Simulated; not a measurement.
A run of the program:

input.yaml

```yaml
crystal:
  lattice:
    - [1.498701984, 0.8652759939, 4.9115993454]
    - [-1.498701984, 0.8652759939, 4.9115993454]
    - [0.0, -1.7305519878, 4.9115993454]
  atoms:
    - { symbol: V, position: [0.0, 0.0, 0.0], spin: 0.89, spin_axis: [0.085, 0.345, -0.816] }
    - { symbol: Ti, position: [0.5, 0.5, 0.5], spin: 0.83, spin_axis: [-0.622, 0.147, 0.529] }
    - { symbol: C, position: [0.746917, 0.746917, 0.746917] }
    - { symbol: C, position: [0.253083, 0.253083, 0.253083] }
hamiltonian:
  xc: pbesol
  pseudopotentials: { kind: paw }
magnetization:
  noncollinear: true
  spin_orbit: false
kpoints:
  mp_grid: { grid: [8, 8, 8] }
scf:
  occupations: { method: fermi_dirac, width: 0.05 }
output:
  forces: true
  stress: true
  eigenvalues: true
  write_density: true
  write_potential: true
  elf: true
  volumetric_format: npy
```

Potentials or basis: built-in PAW.

Launch:

```bash
$ dft run input.yaml --threads 2 --pin off --max-ram 5632MiB --backend cpu --events-out ev --progress --plain --runs-dir out
```

Hardware: 2 threads of Arm Neoverse V2, with other jobs on the host.

Estimate the wall time of this run.

Wall time 38 s on 2 threads of Arm Neoverse V2, with other jobs on the host, peak memory 0.5 GiB. Counts: scf iterations 17, plane waves 707, k points 65, bands 42.
